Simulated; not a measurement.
# CsSmF4: what a guessed cell relaxes into

The task: take a trial cell of CsSmF4 to zero force and stress.

Program: an electronic-structure code. Level of theory: DFT PBE, scalar-relativistic, plane waves, PAW; 4f electrons in the core of a trivalent norm-conserving potential. These are calculated values, not measurements.

**1. The structure to begin with**

The structure is cubic, space group F-43m (No. 216). Conventional cell: a = 7.940 Å, b = 7.940 Å, c = 7.940 Å, α = 90.00°, β = 90.00°, γ = 90.00°. Cs (site symmetry -43m) has 12 F at 3.30 Å and 4 Sm at 3.44 Å in its first shell of neighbours. Sm (site symmetry -43m) is surrounded by 12 F at 3.29 Å and 4 Cs at 3.44 Å. F (site symmetry 3m) is surrounded by 6 F at 2.76 to 2.86 Å and 3 Sm at 3.29 Å and 3 Cs at 3.30 Å.

Structure file:

```xyz
6
Lattice="0.0000 3.9700 3.9700 3.9700 0.0000 3.9700 3.9700 3.9700 0.0000" Properties=species:S:1:pos:R:3 pbc="T T T"
Cs    0.0000    0.0000    0.0000
Sm    5.9549    5.9549    5.9549
F     2.9944    4.9455    4.9455
F     2.9944    2.9944    2.9944
F     4.9455    2.9944    4.9455
F     4.9455    4.9455    2.9944
```

Recipe of the guess: species swapped into a database cell of NdMgCu4 (F-43m, No. 216), with Cs on the Nd sites, Sm on the Mg sites and F on the Cu sites. Lengths come from tabulated atomic sizes and are only a guess.

**2. A first look at the guess**

Input file input.yaml:

```yaml
crystal:
  lattice:
    - [0.0, 3.96995683, 3.96995683]
    - [3.96995683, 0.0, 3.96995683]
    - [3.96995683, 3.96995683, 0.0]
  atoms:
    - { symbol: Cs, position: [0.0, 0.0, 0.0] }
    - { symbol: Sm, position: [0.75, 0.75, 0.75] }
    - { symbol: F, position: [0.86860982, 0.37713006, 0.37713006] }
    - { symbol: F, position: [0.37713006, 0.37713006, 0.37713006] }
    - { symbol: F, position: [0.37713006, 0.86860982, 0.37713006] }
    - { symbol: F, position: [0.37713006, 0.37713006, 0.86860982] }
basis:
  ecutwfc: 690
kpoints:
  mp_grid: { grid: [4, 4, 4] }
hamiltonian:
  xc: pbe
  pseudopotentials:
    kind: paw
    paw: { Sm: "pseudopotentials/pbe/nc/lanthanide_3plus/Sm.nc.paw" }
scf:
  occupations: { method: gaussian, width: 0.1 }
  lower_state_search: "off"
output:
  forces: true
  stress: true
  eigenvalues: true
```

Run with:

```console
> dft run input.yaml --threads 1 --pin off --max-ram 2560MiB --backend cpu --events-out ev --progress --plain --runs-dir out
```

What it wrote (excerpt; [...] marks lines left out):

```text
Warning: RAYON_NUM_THREADS=1 ignored (pool sized by the plan → 1); use --threads N
Sm: read from a norm-conserving record beside PAW files; such a site has no one-centre terms, and under a hybrid no exact exchange with its core (scaled_semilocal), whatever hamiltonian.pseudopotentials.frozen_core_exchange says
[...]
Pseudopotentials: kind: paw
Pseudopotential: Cs, paw, valence charge 9, recommended cutoff 420 eV (normal), Cs.paw
Pseudopotential: Sm, nc, valence charge 11, recommended cutoff 680.284656 eV (normal), <dir>
Pseudopotential: F, paw, valence charge 7, recommended cutoff 420 eV (normal), F.paw
Functional definition: PBE
[...]
Crystal: 6 atoms, lattice volume = 125.137 Å³
[...]
SCF converged after 10 iterations
Free energy (F): -9993.698778 eV
[...]
E sigma→0 (E₀):  -9993.698778 eV
Fermi energy:    5.281459 eV
[...]
--- Forces (eV/Å), atoms counted from 1 ---
  atom   1  Cs     0.00000000    -0.00000000    -0.00000000
  atom   2  Sm    -0.00000000     0.00000000     0.00000000
  atom   3  F      0.01038619    -0.01038619    -0.01038619
  atom   4  F      0.01038619     0.01038619     0.01038619
  atom   5  F     -0.01038619     0.01038619    -0.01038619
  atom   6  F     -0.01038619    -0.01038619     0.01038619
[...]
--- Stress (GPa, compression-positive) ---
      -11.368068      -0.000000      -0.000000
        0.000000     -11.368068       0.000000
       -0.000000       0.000000     -11.368068
  P = ⅓ Tr σ = -11.3681 GPa (-113.681 kbar)
--- Band table (eV; the first three rows and the last of 8) ---
[...]
```

It took 13 s on 1 thread of Intel Xeon at 2.50GHz (Skylake/Cascade Lake), shared host; peak memory 0.42 GiB.

The probe gives pressure -11.4 GPa, largest force 0.02 eV/Å, gap on this mesh 1.17 eV. A cheap, loose relaxation comes first.

(Part 1 of 4 ends here.)
